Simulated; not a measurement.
# ClH₄O₂ScSi: a spread of methods and bases, part 2 of 2

Gaussian basis; the settings change from run to run. Earlier steps stand in the parts before.

## 8. r2SCAN/6-31G*

Options: charge +1, multiplicity 2, restricted open-shell orbitals, density fitting with def2-universal-jkfit, D3(BJ) with three-body dispersion, high accuracy.

in.yaml reads:

```yaml
crystal:
  periodic: [false, false, false]
  atoms:
    - {symbol: O, position_ang: [2.164198, 1.582386, 0.826463]}
    - {symbol: Sc, position_ang: [1.526845, -0.103365, 0.439912]}
    - {symbol: Cl, position_ang: [2.877019, -1.977696, 0.621904]}
    - {symbol: O, position_ang: [-0.254169, -0.300169, -0.111993]}
    - {symbol: Si, position_ang: [-1.814166, -0.399711, -0.584639]}
    - {symbol: H, position_ang: [2.416736, 2.483338, 1.006924]}
    - {symbol: H, position_ang: [-2.050399, 0.483777, -1.758796]}
    - {symbol: H, position_ang: [-2.154755, -1.797108, -0.962643]}
    - {symbol: H, position_ang: [-2.711319, 0.028548, 0.522877]}
basis:
  gaussian: {orbitals: "6-31G*", fitting: {mean_field: def2-universal-jkfit}}
total_charge: 1
magnetization: {spin_polarized: false, initial_magnetization: 1}
hamiltonian: {xc: {name: r2SCAN}, dispersion: d3bjatm}
accuracy: high
```

Command:

```bash
> dft run in.yaml --threads 4 --pin off --events-out ev --progress --plain --max-ram 10444MiB
```

The log of the run:

```text
Functional definition: r2SCAN
  name "r2SCAN"
  cite "Furness, Kaplan, Ning, Perdew & Sun, J. Phys. Chem. Lett. 11, 8208 (2020) doi:10.1021/acs.jpclett.0c02405"
  cite "Furness, Kaplan, Ning, Perdew & Sun, J. Phys. Chem. Lett. 11, 9248 (2020) doi:10.1021/acs.jpclett.0c03077"
  parent r2scan
  parameter k0 = 0.174
  parameter k1 = 0.065
  parameter a1 = 4.9479
  exchange = r2scan_x(k0 = k0, k1 = k1, a1 = a1)
  correlation = r2scan_c
746 factors; integrals over basis functions are off by at most 8.5e-2 eV
mean field evaluation 1: about -45224.2013 eV, gradient 1.1e2 eV
mean field evaluation 2: about -45224.2064 eV, gradient 1.1e2 eV
mean field evaluation 4: about -45223.0618 eV, gradient 1.1e2 eV
mean field evaluation 8: about -45245.6975 eV, gradient 3.0e1 eV
mean field evaluation 16: about -45249.4772 eV, gradient 1.9e-1 eV
mean field evaluation 32: about -45245.0349 eV, gradient 3.0e1 eV
mean field evaluation 64: about -45249.3440 eV, gradient 3.1e0 eV
mean field evaluation 96: about -45215.2232 eV, gradient 8.8e1 eV
mean field -45249.47921963 eV, -1662.8876901227 hartree, gradient 3.1e-8 eV, S^2 0.750000; 10 other end points of the search recorded, 0 dependent functions left out
reference -45249.47923069 eV, -1662.8876905294 hartree; 36, 35 occupied and 76, 77 virtual orbitals, 746 factors
Total energy: -45249.53444334 eV, -1662.8897195566 hartree
```

It took 11 s on 4 threads of AMD EPYC 9R45, shared host; peak memory 0.65 GiB.

## 9. B97M-V/cc-pVDZ

Options: multiplicity 3, atoms shaken by 0.15 Å, a grid of angular degree 47, a point charge of 2.00 e beside it.

in.yaml reads:

```yaml
crystal:
  periodic: [false, false, false]
  atoms:
    - {symbol: O, position_ang: [2.204676, 1.411101, 0.734235]}
    - {symbol: Sc, position_ang: [1.583091, 0.031774, 0.473821]}
    - {symbol: Cl, position_ang: [2.819489, -2.064150, 0.642084]}
    - {symbol: O, position_ang: [-0.637423, -0.327424, 0.109493]}
    - {symbol: Si, position_ang: [-1.766637, -0.517770, -0.519525]}
    - {symbol: H, position_ang: [2.379654, 2.525818, 0.961694]}
    - {symbol: H, position_ang: [-1.914137, 0.266133, -1.789669]}
    - {symbol: H, position_ang: [-2.304848, -1.499091, -0.774673]}
    - {symbol: H, position_ang: [-2.927265, -0.100118, 0.608464]}
basis:
  gaussian: {orbitals: cc-pVDZ, final_grid: {core_spheres: 20, valence_spheres: 16, degree: 47}, point_charges: [{charge: 2.00, position_ang: [6.847, 0.842, 0.132]}]}
magnetization: {spin_polarized: true, initial_magnetization: 2}
hamiltonian: {xc: {name: B97M-V}}
output: {forces: true}
```

Launched as before.

The log of the run:

```text
Functional definition: B97M-V
  name "B97M-V"
  cite "Mardirossian & Head-Gordon, J. Chem. Phys. 142, 074111 (2015) doi:10.1063/1.4907719"
  cite "Becke, J. Chem. Phys. 107, 8554 (1997) doi:10.1063/1.475007"
  cite "Vydrov & Van Voorhis, J. Chem. Phys. 133, 244103 (2010) doi:10.1063/1.3521275"
  # Of w^i u^j: cxij and so on, Table III.
  parameter cx00 = 1.000
  parameter cx01 = 1.308
  parameter cx02 = 1.901
  parameter cx10 = 0.416
  parameter cx11 = 3.070
  parameter css00 = 1.000
  parameter css02 = -1.855
  parameter css10 = -5.668
  parameter css32 = -20.497
  parameter css42 = -20.364
  parameter cos00 = 1.000
  parameter cos01 = 1.573
  parameter cos03 = -6.298
  parameter cos10 = 2.535
  parameter cos32 = -6.427
  parameter b = 6.0
  parameter c = 0.01
  gx(w, u) = cx00 + cx01*u + cx02*u^2 + (cx10 + cx11*u)*w
  gss(w, u) = css00 + css02*u^2 + css10*w + (css32*w^3 + css42*w^4)*u^2
  gos(w, u) = cos00 + cos01*u + cos03*u^3 + cos10*w + cos32*w^3*u^2
  exchange = spin_sum(e_x_unif_s*gx(b97_w, b97_u_x))
  correlation = spin_sum(e_c_pw_mod_same_spin*gss(b97_w, b97_u_same))
      + integral(e_c_pw_mod_opposite_spin*gos(b97_w_opposite, b97_u_opposite)) + vv10(b, c)
1441 factors; their error is unknown
mean field evaluation 1: about -45227.5338 eV, gradient 6.3e1 eV
mean field evaluation 2: about -45118.3016 eV, gradient 1.5e2 eV
mean field evaluation 4: about -45233.7417 eV, gradient 3.9e1 eV
mean field evaluation 8: about -45244.3599 eV, gradient 3.4e0 eV
mean field evaluation 16: about -45244.5059 eV, gradient 6.5e-1 eV
mean field evaluation 32: about -45239.2172 eV, gradient 1.8e1 eV
mean field evaluation 64: about -45243.8408 eV, gradient 6.1e0 eV
mean field evaluation 96: about -45240.9606 eV, gradient 6.4e0 eV
mean field evaluation 128: about -45244.4054 eV, gradient 1.5e0 eV
mean field -45244.45803993 eV, -1662.7031651724 hartree, gradient 3.6e-6 eV, S^2 2.007456; 10 other end points of the search recorded, 0 dependent functions left out
the calculation of the forces begins
reference -45244.45814368 eV, -1662.7031689849 hartree; 37, 35 occupied and 90, 92 virtual orbitals, 1441 factors
Total energy: -45244.45814368 eV, -1662.7031689849 hartree
Atom 0 at     2.204676     1.411101     0.734235 Å, force     6.330586    18.011742     3.607777 eV/Å
Atom 1 at     1.583091     0.031774     0.473821 Å, force    -4.904009   -13.898979    -2.816601 eV/Å
Atom 2 at     2.819489    -2.064150     0.642084 Å, force    -0.025401     0.949649    -0.027795 eV/Å
Atom 3 at    -0.637423    -0.327424     0.109493 Å, force    25.281675     4.050754    13.968354 eV/Å
Atom 4 at    -1.766637    -0.517770    -0.519525 Å, force   -17.927206     6.940364   -12.039971 eV/Å
Atom 5 at     2.379654     2.525818     0.961694 Å, force    -0.492411    -4.844831    -0.982616 eV/Å
Atom 6 at    -1.914137     0.266133    -1.789669 Å, force    -0.270736     0.705299     0.123710 eV/Å
Atom 7 at    -2.304848    -1.499091    -0.774673 Å, force    -5.973828   -11.789383    -2.033113 eV/Å
Atom 8 at    -2.927265    -0.100118     0.608464 Å, force    -0.142444     0.314445     0.058404 eV/Å
Dipole moment:    -4.062602     0.360393    -0.030245 e Å
```

It took 20 s on 4 threads of AMD EPYC 9R45, shared host; peak memory 0.6 GiB.

Largest force 29.167 eV/Å, dipole 19.59 D, ⟨S²⟩ 2.007.

## 10. CAM-B3LYP/pcseg-2

in.yaml reads:

```yaml
crystal:
  periodic: [false, false, false]
  atoms:
    - {symbol: O, position_ang: [2.164198, 1.582386, 0.826463]}
    - {symbol: Sc, position_ang: [1.526845, -0.103365, 0.439912]}
    - {symbol: Cl, position_ang: [2.877019, -1.977696, 0.621904]}
    - {symbol: O, position_ang: [-0.254169, -0.300169, -0.111993]}
    - {symbol: Si, position_ang: [-1.814166, -0.399711, -0.584639]}
    - {symbol: H, position_ang: [2.416736, 2.483338, 1.006924]}
    - {symbol: H, position_ang: [-2.050399, 0.483777, -1.758796]}
    - {symbol: H, position_ang: [-2.154755, -1.797108, -0.962643]}
    - {symbol: H, position_ang: [-2.711319, 0.028548, 0.522877]}
basis:
  gaussian: {orbitals: pcseg-2}
hamiltonian: {xc: {name: CAM-B3LYP}}
```

Launched as before.

The log of the run:

```text
Functional definition: CAM-B3LYP
  name "CAM-B3LYP"
  cite "Yanai, Tew & Handy, Chem. Phys. Lett. 393, 51 (2004) doi:10.1016/j.cplett.2004.06.011"
  cite "Iikura, Tsuneda, Yanai & Hirao, J. Chem. Phys. 115, 3540 (2001) doi:10.1063/1.1383587"
  cite "Becke, Phys. Rev. A 38, 3098 (1988) doi:10.1103/PhysRevA.38.3098"
  cite "Lee, Yang & Parr, Phys. Rev. B 37, 785 (1988) doi:10.1103/PhysRevB.37.785"
  cite "Vosko, Wilk & Nusair, Can. J. Phys. 58, 1200 (1980) doi:10.1139/p80-159"
  parameter alpha = 0.19
  parameter beta = 0.46
  parameter omega = 0.33/bohr
  parameter ac = 0.81
  # Exact exchange under (alpha + beta erf(omega r))/r, Becke's under what is left of 1/r.
  exchange = (1 - alpha - beta)*b88_x + beta*b88_x_sr(omega) + alpha*exact_x + beta*exact_x_lr(omega)
  correlation = (1 - ac)*vwn5_c + ac*lyp_c
1553 factors; their error is unknown
311 factors; integrals over basis functions are off by at most 7.2e-5 eV
mean field evaluation 1: about -45257.1681 eV, gradient 8.7e1 eV
mean field evaluation 2: about -45210.0364 eV, gradient 1.9e2 eV
mean field evaluation 4: about -45269.9050 eV, gradient 5.9e0 eV
mean field evaluation 8: about -45269.9820 eV, gradient 2.9e-1 eV
mean field evaluation 16: about -45270.1313 eV, gradient 1.8e-4 eV
mean field -45270.13127424 eV, -1663.6466391314 hartree, gradient 4.9e-5 eV, S^2 0.000000; 0 other end points of the search recorded, 0 dependent functions left out
reference -45270.13144149 eV, -1663.6466452774 hartree; 36, 36 occupied and 204, 204 virtual orbitals, 1553 factors
Total energy: -45270.13144149 eV, -1663.6466452774 hartree
```

It took 1.4 s on 4 threads of AMD EPYC 9R45, shared host; peak memory 0.62 GiB.

## 11. The runs in one table

```csv
level,charge,multiplicity,geometry,functions,energy (eV),time
wB97X/def2-TZVPD,0,1,shaken,253,-45256.743,20 s
rPW86-PBE/aug-cc-pVDZ,-1,2,relaxed,195,-45308.138,10 s
wB97M-V/aug-cc-pVDZ,0,3,shaken,195,-45390.160,79 s
r2SCAN/aug-cc-pVDZ,0,1,scaled,195,-45260.686,1.1 s
B97/cc-pVTZ-DK,0,1,shaken,252,-45412.192,14 s
HSE06/def2-mTZVPP,0,1,shaken,155,-45250.194,1.4 s
r2SCAN/6-31G*,1,2,relaxed,112,-45249.534,11 s
B97M-V/cc-pVDZ,0,3,"shaken, point charge",127,-45244.458,20 s
CAM-B3LYP/pcseg-2,0,1,relaxed,240,-45270.131,1.4 s
```

## 12. What came out

This closing draws on all 2 parts.

| quantity | value |
| --- | --- |
| runs | 9 |
| quickest | r2SCAN/aug-cc-pVDZ, 1.1 s |
| slowest | wB97M-V/aug-cc-pVDZ, 79 s |

In words: The runs differ in state or geometry as well as level, so their energies can't be set against each other. wB97M-V/aug-cc-pVDZ took 71 times as long as r2SCAN/aug-cc-pVDZ. The jobs differ in tasks and options as well as level.
